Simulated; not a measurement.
# CH7NOSi: a spread of methods and bases

Aim: run CH7NOSi under a spread of inputs, and see what each costs and gives.

Method: the settings change from run to run; program: unnamed code, Gaussian basis.

## (1) The molecule

The geometry comes from an earlier relaxation with PBE0-D4 in a triple-zeta def2 set; it is a stationary point, not always the lowest conformer.

11 atoms, charge 0, spin multiplicity 1.

Atoms are counted from 1 here; the program's logs count them from 0.

Bond lengths: N1–Si2 1.733 Å, N1–H5 1.007 Å, N1–H6 1.009 Å, Si2–C3 1.884 Å, Si2–H7 1.486 Å, Si2–H8 1.493 Å, C3–O4 1.419 Å, C3–H9 1.102 Å, C3–H10 1.094 Å, O4–H11 0.966 Å. Angles: Si2–N1–H5 118.8°, Si2–N1–H6 119.8°, H5–N1–H6 110.1°, N1–Si2–C3 104.8°, N1–Si2–H7 105.7°, N1–Si2–H8 114.8°, C3–Si2–H7 111.8°, C3–Si2–H8 110.3°, H7–Si2–H8 109.4°, Si2–C3–O4 109.8°, Si2–C3–H9 110.5°, Si2–C3–H10 111.0°, O4–C3–H9 111.2°, O4–C3–H10 108.0°, H9–C3–H10 106.3°, C3–O4–H11 106.9°.

As a file:

```xyz
11
CH7NOSi
N    -1.18909    0.78290   -0.62922
Si   -0.55210   -0.15550    0.68091
C     1.26788   -0.39739    0.25871
O     1.40382   -0.72332   -1.11536
H    -2.11710    0.57983   -0.96460
H    -1.01681    1.77601   -0.66490
H    -1.29841   -1.44004    0.65699
H    -0.69129    0.47428    2.02759
H     1.84661    0.50470    0.51335
H     1.70067   -1.21471    0.84391
H     0.71111   -0.24367   -1.58708
```

## (2) HF/x2c-TZVPPall

Set apart from the defaults: unrestricted orbitals, coordinates scaled by 1.12, density fitting with cc-pVTZ-jkfit.

in.yaml

```yaml
crystal:
  periodic: [false, false, false]
  atoms:
    - {symbol: N, position_ang: [-1.331781, 0.876851, -0.704729]}
    - {symbol: Si, position_ang: [-0.618347, -0.174158, 0.762624]}
    - {symbol: C, position_ang: [1.420031, -0.445078, 0.289755]}
    - {symbol: O, position_ang: [1.572282, -0.810113, -1.249209]}
    - {symbol: H, position_ang: [-2.371154, 0.649406, -1.080348]}
    - {symbol: H, position_ang: [-1.138829, 1.989137, -0.744692]}
    - {symbol: H, position_ang: [-1.454221, -1.612843, 0.735833]}
    - {symbol: H, position_ang: [-0.774241, 0.531193, 2.270903]}
    - {symbol: H, position_ang: [2.068205, 0.565267, 0.574947]}
    - {symbol: H, position_ang: [1.904746, -1.360480, 0.945178]}
    - {symbol: H, position_ang: [0.796446, -0.272912, -1.777525]}
basis:
  gaussian: {orbitals: x2c-TZVPPall, fitting: {mean_field: cc-pVTZ-jkfit}}
magnetization: {spin_polarized: true, initial_magnetization: 0}
hamiltonian: {xc: {name: HF}}
output: {forces: true}
```

Launch:

```bash
dft run in.yaml --threads 2 --pin off --events-out ev --progress --plain --max-ram 4352MiB
```

The log of the run:

```text
Functional definition: HF
  name "HF"
  cite "Fock, Z. Phys. 61, 126 (1930) doi:10.1007/BF01340294"
  parent pbe
  exchange = exact_x
  correlation = 0
568 factors; integrals over basis functions are off by at most 9.9e-1 eV
mean field evaluation 1: about -12536.2217 eV, gradient 3.0e1 eV
mean field evaluation 2: about -12538.7797 eV, gradient 2.1e1 eV
mean field evaluation 4: about -12540.4120 eV, gradient 8.7e-1 eV
mean field -12540.41692069 eV, -460.8518216354 hartree, gradient 1.2e-5 eV, S^2 0.000000; 0 other end points of the search recorded, 0 dependent functions left out
the calculation of the forces begins
reference -12540.41692069 eV, -460.8518216354 hartree; 21, 21 occupied and 212, 212 virtual orbitals, 568 factors
Total energy: -12540.41692069 eV, -460.8518216354 hartree
Relativity: scalar
Atom 0 at    -1.331781     0.876851    -0.704729 Å, force    -1.486028     1.180319     0.811938 eV/Å
Atom 1 at    -0.618347    -0.174158     0.762624 Å, force    -0.326217     0.535534    -1.335430 eV/Å
Atom 2 at     1.420031    -0.445078     0.289755 Å, force     0.655194    -0.133279    -0.460267 eV/Å
Atom 3 at     1.572282    -0.810113    -1.249209 Å, force    -3.938983     3.460728     1.762874 eV/Å
Atom 4 at    -2.371154     0.649406    -1.080348 Å, force     4.064878     1.008642     1.757147 eV/Å
Atom 5 at    -1.138829     1.989137    -0.744692 Å, force    -0.931926    -4.429322     0.371526 eV/Å
Atom 6 at    -1.454221    -1.612843     0.735833 Å, force     1.344915     2.295663     0.032092 eV/Å
Atom 7 at    -0.774241     0.531193     2.270903 Å, force     0.275356    -1.058225    -2.394091 eV/Å
Atom 8 at     2.068205     0.565267     0.574947 Å, force    -1.914412    -2.973092    -1.140816 eV/Å
Atom 9 at     1.904746    -1.360480     0.945178 Å, force    -1.458877     2.599769    -2.213370 eV/Å
Atom 10 at     0.796446    -0.272912    -1.777525 Å, force     3.716102    -2.486737     2.808398 eV/Å
Dipole moment:    -0.405681     0.362756     0.270071 e Å
```

Wall time 3.2 s (2 threads of Arm Neoverse V1, shared host).

Largest force 5.532 eV/Å, dipole 2.92 D, ⟨S²⟩ 0.000.

## (3) wB97M-V/def2-TZVPP

Options: charge +1, multiplicity 2, restricted open-shell orbitals, coordinates scaled by 1.12, the search for lower states set to light.

Changes to in.yaml since step 2:

```diff
@@ -15,5 +15,7 @@
 basis:
-  gaussian: {orbitals: x2c-TZVPPall, fitting: {mean_field: cc-pVTZ-jkfit}}
-magnetization: {spin_polarized: true, initial_magnetization: 0}
-hamiltonian: {xc: {name: HF}}
+  gaussian: {orbitals: def2-TZVPP}
+total_charge: 1
+magnetization: {spin_polarized: false, initial_magnetization: 1}
+hamiltonian: {xc: {name: wB97M-V}}
+scf: {lower_state_search: light}
 output: {forces: true}
```

The command is unchanged.

The log of the run:

```text
Functional definition: wB97M-V
  name "wB97M-V"
  cite "Mardirossian & Head-Gordon, J. Chem. Phys. 144, 214110 (2016) doi:10.1063/1.4952647"
  cite "Becke, J. Chem. Phys. 107, 8554 (1997) doi:10.1063/1.475007"
  cite "Vydrov & Van Voorhis, J. Chem. Phys. 133, 244103 (2010) doi:10.1063/1.3521275"
  # Of w^i u^j: cxij and so on, Table III.
  parameter omega = 0.3/bohr
  parameter cx = 0.15
  parameter cx01 = 1.007
  parameter cx10 = 0.259
  parameter css00 = 0.443
  parameter css04 = -1.437
  parameter css10 = -4.535
  parameter css20 = -3.390
  parameter css43 = 4.278
  parameter cos00 = 1.000
  parameter cos10 = 1.358
  parameter cos20 = 2.924
  parameter cos21 = -8.812
  parameter cos60 = -1.390
  parameter cos61 = 9.142
  parameter b = 6.0
  parameter c = 0.01
  gx(w, u) = 1 - cx + cx01*u + cx10*w
  gss(w, u) = css00 + css04*u^4 + css10*w + css20*w^2 + css43*w^4*u^3
  gos(w, u) = cos00 + cos10*w + (cos20 + cos21*u)*w^2 + (cos60 + cos61*u)*w^6
  exchange = spin_sum(e_x_unif_sr(omega)*gx(b97_w, b97_u_x)) + cx*exact_x_sr(omega) + exact_x_lr(omega)
  correlation = spin_sum(e_c_pw_mod_same_spin*gss(b97_w, b97_u_same))
      + integral(e_c_pw_mod_opposite_spin*gos(b97_w_opposite, b97_u_opposite)) + vv10(b, c)
1190 factors; their error is unknown
295 factors; integrals over basis functions are off by at most 1.4e-5 eV
mean field evaluation 1: about -12535.2236 eV, gradient 8.9e1 eV
mean field evaluation 2: about -12468.6992 eV, gradient 1.7e2 eV
mean field evaluation 4: about -12549.9578 eV, gradient 3.7e1 eV
mean field evaluation 8: about -12553.2573 eV, gradient 2.7e0 eV
mean field evaluation 16: about -12553.2890 eV, gradient 8.5e-1 eV
mean field evaluation 32: about -12411.9574 eV, gradient 1.3e2 eV
mean field evaluation 64: about -12553.1992 eV, gradient 1.2e0 eV
mean field -12553.29126618 eV, -461.3249451057 hartree, gradient 3.9e-6 eV, S^2 0.750000; 6 other end points of the search recorded, 0 dependent functions left out
the calculation of the forces begins
reference -12553.29131713 eV, -461.3249469781 hartree; 21, 20 occupied and 212, 213 virtual orbitals, 1190 factors
Total energy: -12553.29131713 eV, -461.3249469781 hartree
Atom 0 at    -1.331781     0.876851    -0.704729 Å, force    -2.210584     1.972858     1.408800 eV/Å
Atom 1 at    -0.618347    -0.174158     0.762624 Å, force     0.574025    -1.630295     0.458854 eV/Å
Atom 2 at     1.420031    -0.445078     0.289755 Å, force     1.267241     0.079235    -0.923868 eV/Å
Atom 3 at     1.572282    -0.810113    -1.249209 Å, force    -3.407920     2.649946     1.929628 eV/Å
Atom 4 at    -2.371154     0.649406    -1.080348 Å, force     3.182510     0.558826     0.690431 eV/Å
Atom 5 at    -1.138829     1.989137    -0.744692 Å, force    -0.460403    -3.278468    -0.152189 eV/Å
Atom 6 at    -1.454221    -1.612843     0.735833 Å, force     1.158578     2.356843    -0.209838 eV/Å
Atom 7 at    -0.774241     0.531193     2.270903 Å, force     0.113881    -0.509263    -2.430544 eV/Å
Atom 8 at     2.068205     0.565267     0.574947 Å, force    -1.907588    -2.512944    -0.919684 eV/Å
Atom 9 at     1.904746    -1.360480     0.945178 Å, force    -1.513339     2.273946    -1.883206 eV/Å
Atom 10 at     0.796446    -0.272912    -1.777525 Å, force     3.203600    -1.960685     2.031615 eV/Å
Dipole moment:    -1.045030     0.812681     0.141019 e Å
```

Wall time 88 s (2 threads of Arm Neoverse V1, shared host); peak memory 1.2 GiB.

Largest force 4.729 eV/Å.

## (4) rPW86-PBE/aug-cc-pVTZ

Set apart from the defaults: atoms shaken by 0.08 Å, density fitting with def2-universal-jkfit, D3(BJ) with three-body dispersion, high accuracy.

in.yaml

```yaml
crystal:
  periodic: [false, false, false]
  atoms:
    - {symbol: N, position_ang: [-1.084924, 0.812685, -0.651707]}
    - {symbol: Si, position_ang: [-0.556834, -0.231533, 0.661261]}
    - {symbol: C, position_ang: [1.177544, -0.388817, 0.234439]}
    - {symbol: O, position_ang: [1.457792, -0.781127, -1.211964]}
    - {symbol: H, position_ang: [-2.072599, 0.579846, -0.978284]}
    - {symbol: H, position_ang: [-0.880155, 1.917722, -0.697365]}
    - {symbol: H, position_ang: [-1.267100, -1.599253, 0.641778]}
    - {symbol: H, position_ang: [-0.611445, 0.540523, 2.117757]}
    - {symbol: H, position_ang: [1.929180, 0.488074, 0.588235]}
    - {symbol: H, position_ang: [1.688295, -1.096370, 0.879699]}
    - {symbol: H, position_ang: [0.622326, -0.201640, -1.690968]}
basis:
  gaussian: {orbitals: aug-cc-pVTZ, fitting: {mean_field: def2-universal-jkfit}}
hamiltonian: {xc: {name: rPW86-PBE}, dispersion: d3bjatm}
accuracy: high
```

Same command.

The log of the run:

```text
Functional definition: rPW86-PBE
  name "rPW86-PBE"
  cite "Murray, Lee & Langreth, J. Chem. Theory Comput. 5, 2754 (2009) doi:10.1021/ct900365q"
  cite "Perdew, Burke & Ernzerhof, Phys. Rev. Lett. 77, 3865 (1996) doi:10.1103/PhysRevLett.77.3865"
  parent pbe
  exchange = rpw86_x
  correlation = pbe_c
483 factors; integrals over basis functions are off by at most 1.2e0 eV
mean field evaluation 1: about -12566.8529 eV, gradient 9.5e1 eV
mean field evaluation 2: about -12451.4678 eV, gradient 2.2e2 eV
mean field evaluation 4: about -12582.6641 eV, gradient 3.4e1 eV
mean field evaluation 8: about -12584.7452 eV, gradient 2.1e-1 eV
mean field evaluation 16: about -12584.7490 eV, gradient 5.1e-5 eV
mean field -12584.74902495 eV, -462.4809964176 hartree, gradient 3.0e-8 eV, S^2 0.000000; 0 other end points of the search recorded, 0 dependent functions left out
reference -12584.74904604 eV, -462.4809971927 hartree; 21, 21 occupied and 328, 328 virtual orbitals, 483 factors
Total energy: -12584.95766326 eV, -462.4886637340 hartree
```

Wall time 33 s (2 threads of Arm Neoverse V1, shared host); peak memory 0.71 GiB.

## (5) B97M-V/cc-pVTZ-DK

Options: finite nuclei, relativity set to none.

in.yaml

```yaml
crystal:
  periodic: [false, false, false]
  atoms:
    - {symbol: N, position_ang: [-1.189090, 0.782903, -0.629222]}
    - {symbol: Si, position_ang: [-0.552096, -0.155499, 0.680914]}
    - {symbol: C, position_ang: [1.267885, -0.397391, 0.258710]}
    - {symbol: O, position_ang: [1.403823, -0.723316, -1.115365]}
    - {symbol: H, position_ang: [-2.117102, 0.579827, -0.964597]}
    - {symbol: H, position_ang: [-1.016812, 1.776015, -0.664903]}
    - {symbol: H, position_ang: [-1.298412, -1.440038, 0.656994]}
    - {symbol: H, position_ang: [-0.691287, 0.474280, 2.027592]}
    - {symbol: H, position_ang: [1.846612, 0.504703, 0.513346]}
    - {symbol: H, position_ang: [1.700666, -1.214715, 0.843909]}
    - {symbol: H, position_ang: [0.711113, -0.243671, -1.587076]}
basis:
  gaussian: {orbitals: cc-pVTZ-DK, nuclear_model: gaussian}
hamiltonian: {xc: {name: B97M-V}, pseudopotentials: {relativity: none}}
output: {forces: true}
```

Launched as before.

The log of the run:

```text
Functional definition: B97M-V
  name "B97M-V"
  cite "Mardirossian & Head-Gordon, J. Chem. Phys. 142, 074111 (2015) doi:10.1063/1.4907719"
  cite "Becke, J. Chem. Phys. 107, 8554 (1997) doi:10.1063/1.475007"
  cite "Vydrov & Van Voorhis, J. Chem. Phys. 133, 244103 (2010) doi:10.1063/1.3521275"
  # Of w^i u^j: cxij and so on, Table III.
  parameter cx00 = 1.000
  parameter cx01 = 1.308
  parameter cx02 = 1.901
  parameter cx10 = 0.416
  parameter cx11 = 3.070
  parameter css00 = 1.000
  parameter css02 = -1.855
  parameter css10 = -5.668
  parameter css32 = -20.497
  parameter css42 = -20.364
  parameter cos00 = 1.000
  parameter cos01 = 1.573
  parameter cos03 = -6.298
  parameter cos10 = 2.535
  parameter cos32 = -6.427
  parameter b = 6.0
  parameter c = 0.01
  gx(w, u) = cx00 + cx01*u + cx02*u^2 + (cx10 + cx11*u)*w
  gss(w, u) = css00 + css02*u^2 + css10*w + (css32*w^3 + css42*w^4)*u^2
  gos(w, u) = cos00 + cos01*u + cos03*u^3 + cos10*w + cos32*w^3*u^2
  exchange = spin_sum(e_x_unif_s*gx(b97_w, b97_u_x))
  correlation = spin_sum(e_c_pw_mod_same_spin*gss(b97_w, b97_u_same))
      + integral(e_c_pw_mod_opposite_spin*gos(b97_w_opposite, b97_u_opposite)) + vv10(b, c)
1199 factors; their error is unknown
mean field evaluation 1: about -12550.7035 eV, gradient 7.5e1 eV
mean field evaluation 2: about -12528.9435 eV, gradient 1.2e2 eV
mean field evaluation 4: about -12561.3853 eV, gradient 8.0e0 eV
mean field evaluation 8: about -12561.5142 eV, gradient 3.3e-1 eV
mean field evaluation 16: about -12561.4690 eV, gradient 3.5e-4 eV
mean field -12561.46903044 eV, -461.6254723993 hartree, gradient 6.0e-5 eV, S^2 0.000000; 0 other end points of the search recorded, 0 dependent functions left out
the calculation of the forces begins
reference -12561.46908934 eV, -461.6254745637 hartree; 21, 21 occupied and 201, 201 virtual orbitals, 1199 factors
WARN: the results are in doubt because the basis set is contracted for relativity, which is off
Total energy: -12561.46908934 eV, -461.6254745637 hartree
Atom 0 at    -1.189090     0.782903    -0.629222 Å, force    -0.070495     0.047394    -0.096148 eV/Å
Atom 1 at    -0.552096    -0.155499     0.680914 Å, force     0.002820     0.030551    -0.016825 eV/Å
Atom 2 at     1.267885    -0.397391     0.258710 Å, force     0.079997     0.061599     0.236696 eV/Å
Atom 3 at     1.403823    -0.723316    -1.115365 Å, force    -0.081773    -0.015811    -0.210555 eV/Å
Atom 4 at    -2.117102     0.579827    -0.964597 Å, force     0.183720     0.110795     0.092997 eV/Å
Atom 5 at    -1.016812     1.776015    -0.664903 Å, force    -0.092020    -0.205132     0.010282 eV/Å
Atom 6 at    -1.298412    -1.440038     0.656994 Å, force     0.002090     0.023713    -0.002028 eV/Å
Atom 7 at    -0.691287     0.474280     2.027592 Å, force    -0.008822    -0.017017     0.024980 eV/Å
Atom 8 at     1.846612     0.504703     0.513346 Å, force    -0.082423    -0.155277    -0.019697 eV/Å
Atom 9 at     1.700666    -1.214715     0.843909 Å, force    -0.062098     0.176179    -0.130976 eV/Å
Atom 10 at     0.711113    -0.243671    -1.587076 Å, force     0.129005    -0.056994     0.111274 eV/Å
Dipole moment:    -0.338725     0.376083     0.023138 e Å
In doubt: the basis set is contracted for relativity, which is off
```

It took 15 s on 2 threads of Arm Neoverse V1, shared host.

Largest force 0.257 eV/Å, dipole 2.43 D. The log holds a warning on this run.

## (6) PBE-QIDH/STO-3G

Options: a point charge of 1.00 e beside it, the search for lower states set to full.

Changes to in.yaml since step 5:

```diff
@@ -15,4 +15,5 @@
 basis:
-  gaussian: {orbitals: cc-pVTZ-DK, nuclear_model: gaussian}
-hamiltonian: {xc: {name: B97M-V}, pseudopotentials: {relativity: none}}
+  gaussian: {orbitals: STO-3G, point_charges: [{charge: 1.00, position_ang: [5.045, -0.476, 0.759]}]}
+hamiltonian: {xc: {name: PBE-QIDH}}
+scf: {lower_state_search: full}
 output: {forces: true}
```

Same command.

The log of the run:

```text
Functional definition: PBE-QIDH
  name "PBE-QIDH"
  cite "Brémond, Sancho-García, Pérez-Jiménez & Adamo, J. Chem. Phys. 141, 031101 (2014) doi:10.1063/1.4890314"
  cite "Perdew, Burke & Ernzerhof, Phys. Rev. Lett. 77, 3865 (1996) doi:10.1103/PhysRevLett.77.3865"
  parameter a = 3^(-1/3)
  parameter c = 1/3
  exchange = (1 - a)*pbe_x + a*exact_x
  correlation = (1 - c)*pbe_c + c*(mp2_os + mp2_ss)
409 factors; integrals over basis functions are off by at most 3.0e-5 eV
mean field evaluation 1: about -12394.1222 eV, gradient 2.3e1 eV
mean field evaluation 2: about -12394.2128 eV, gradient 2.3e1 eV
mean field evaluation 4: about -12395.9803 eV, gradient 1.1e0 eV
mean field evaluation 8: about -12395.9845 eV, gradient 7.7e-3 eV
mean field -12395.98446368 eV, -455.5440267402 hartree, gradient 9.2e-6 eV, S^2 0.000000; 0 other end points of the search recorded, 0 dependent functions left out
8 core orbitals not correlated: weight in the atoms' cores, before any rotation towards them, 1.000 or more for the frozen orbitals, at most 0.000 for the correlated occupied ones
reference -12395.98447087 eV, -455.5440270043 hartree; 13, 13 occupied and 10, 10 virtual orbitals, 409 factors
second order -5.30225662 eV of doubles, -0.00000000 eV of singles
the calculation of the forces begins
mean field evaluation 16: about -12395.9845 eV, gradient 9.2e-6 eV
Total energy: -12397.75188974 eV, -455.6089784499 hartree
Atom 0 at    -1.189090     0.782903    -0.629222 Å, force     1.441537    -1.072940     0.117695 eV/Å
Atom 1 at    -0.552096    -0.155499     0.680914 Å, force    -1.527232    -0.316659     1.381111 eV/Å
Atom 2 at     1.267885    -0.397391     0.258710 Å, force    -0.889537     0.464361     0.611723 eV/Å
Atom 3 at     1.403823    -0.723316    -1.115365 Å, force     2.840727    -1.965845    -0.336503 eV/Å
Atom 4 at    -2.117102     0.579827    -0.964597 Å, force    -0.986424    -0.152013    -0.216480 eV/Å
Atom 5 at    -1.016812     1.776015    -0.664903 Å, force     0.027438     1.021769     0.089109 eV/Å
Atom 6 at    -1.298412    -1.440038     0.656994 Å, force     0.821415     1.047576     0.060982 eV/Å
Atom 7 at    -0.691287     0.474280     2.027592 Å, force     0.227928    -0.518639    -1.173003 eV/Å
Atom 8 at     1.846612     0.504703     0.513346 Å, force     0.135112     0.310411     0.136578 eV/Å
Atom 9 at     1.700666    -1.214715     0.843909 Å, force     0.112153    -0.288456     0.135976 eV/Å
Atom 10 at     0.711113    -0.243671    -1.587076 Å, force    -2.092932     1.499964    -0.710725 eV/Å
Dipole moment:    -0.545829     0.309330     0.173681 e Å
```

It took 1.9 s on 2 threads of Arm Neoverse V1, shared host.

Largest force 3.471 eV/Å, dipole 3.13 D.

## (7) wPBEh/def2-TZVPD

Set apart from the defaults: the search for lower states set to light.

Changes to in.yaml since step 6:

```diff
@@ -15,5 +15,5 @@
 basis:
-  gaussian: {orbitals: STO-3G, point_charges: [{charge: 1.00, position_ang: [5.045, -0.476, 0.759]}]}
-hamiltonian: {xc: {name: PBE-QIDH}}
-scf: {lower_state_search: full}
+  gaussian: {orbitals: def2-TZVPD}
+hamiltonian: {xc: {name: wPBEh}}
+scf: {lower_state_search: light}
 output: {forces: true}
```

Launched as before.

The log of the run:

```text
Functional definition: wPBEh
  name "wPBEh"
  cite "Heyd, Scuseria & Ernzerhof, J. Chem. Phys. 118, 8207 (2003) doi:10.1063/1.1564060"
  cite "Krukau, Vydrov, Izmaylov & Scuseria, J. Chem. Phys. 125, 224106 (2006) doi:10.1063/1.2404663"
  cite "Heyd & Scuseria, J. Chem. Phys. 120, 7274 (2004) doi:10.1063/1.1668634"
  cite "Ernzerhof & Perdew, J. Chem. Phys. 109, 3313 (1998) doi:10.1063/1.476928"
  cite "Perdew, Burke & Ernzerhof, Phys. Rev. Lett. 77, 3865 (1996) doi:10.1103/PhysRevLett.77.3865"
  parent pbe
  parameter a = 0.25
  parameter omega = 0.11/bohr
  exchange = wpbe_x - a*pbe_x_sr(omega) + a*exact_x_sr(omega)
  correlation = pbe_c
1190 factors; their error is unknown
175 factors; integrals over basis functions are off by at most 4.1e-7 eV
mean field evaluation 1: about -12550.0711 eV, gradient 7.5e1 eV
mean field evaluation 2: about -12531.6624 eV, gradient 1.2e2 eV
mean field evaluation 4: about -12560.6077 eV, gradient 7.4e0 eV
mean field evaluation 8: about -12560.7124 eV, gradient 1.6e-1 eV
mean field evaluation 16: about -12560.7136 eV, gradient 8.4e-5 eV
mean field -12560.71364395 eV, -461.5977124576 hartree, gradient 2.5e-5 eV, S^2 0.000000; 0 other end points of the search recorded, 0 dependent functions left out
the calculation of the forces begins
reference -12560.71369970 eV, -461.5977145063 hartree; 21, 21 occupied and 199, 199 virtual orbitals, 1190 factors
Total energy: -12560.71369970 eV, -461.5977145063 hartree
Atom 0 at    -1.189090     0.782903    -0.629222 Å, force    -0.014441     0.010041     0.010127 eV/Å
Atom 1 at    -0.552096    -0.155499     0.680914 Å, force    -0.010558    -0.025110     0.042997 eV/Å
Atom 2 at     1.267885    -0.397391     0.258710 Å, force     0.013657    -0.003988     0.074893 eV/Å
Atom 3 at     1.403823    -0.723316    -1.115365 Å, force     0.011703     0.014119    -0.030576 eV/Å
Atom 4 at    -2.117102     0.579827    -0.964597 Å, force    -0.005653     0.008713    -0.010815 eV/Å
Atom 5 at    -1.016812     1.776015    -0.664903 Å, force    -0.008051     0.006676    -0.013475 eV/Å
Atom 6 at    -1.298412    -1.440038     0.656994 Å, force     0.001449     0.008908     0.000377 eV/Å
Atom 7 at    -0.691287     0.474280     2.027592 Å, force     0.002319     0.000419    -0.011343 eV/Å
Atom 8 at     1.846612     0.504703     0.513346 Å, force    -0.000634    -0.016682    -0.013418 eV/Å
Atom 9 at     1.700666    -1.214715     0.843909 Å, force     0.000615     0.007970    -0.007013 eV/Å
Atom 10 at     0.711113    -0.243671    -1.587076 Å, force     0.009594    -0.011067    -0.041754 eV/Å
Dipole moment:    -0.368696     0.371542     0.105081 e Å
```

Run time: 7.5 s. Hardware: 2 threads of Arm Neoverse V1, shared host; peak memory 0.58 GiB.

Largest force 0.076 eV/Å, dipole 2.56 D.

(Part 1 of 2 ends here.)
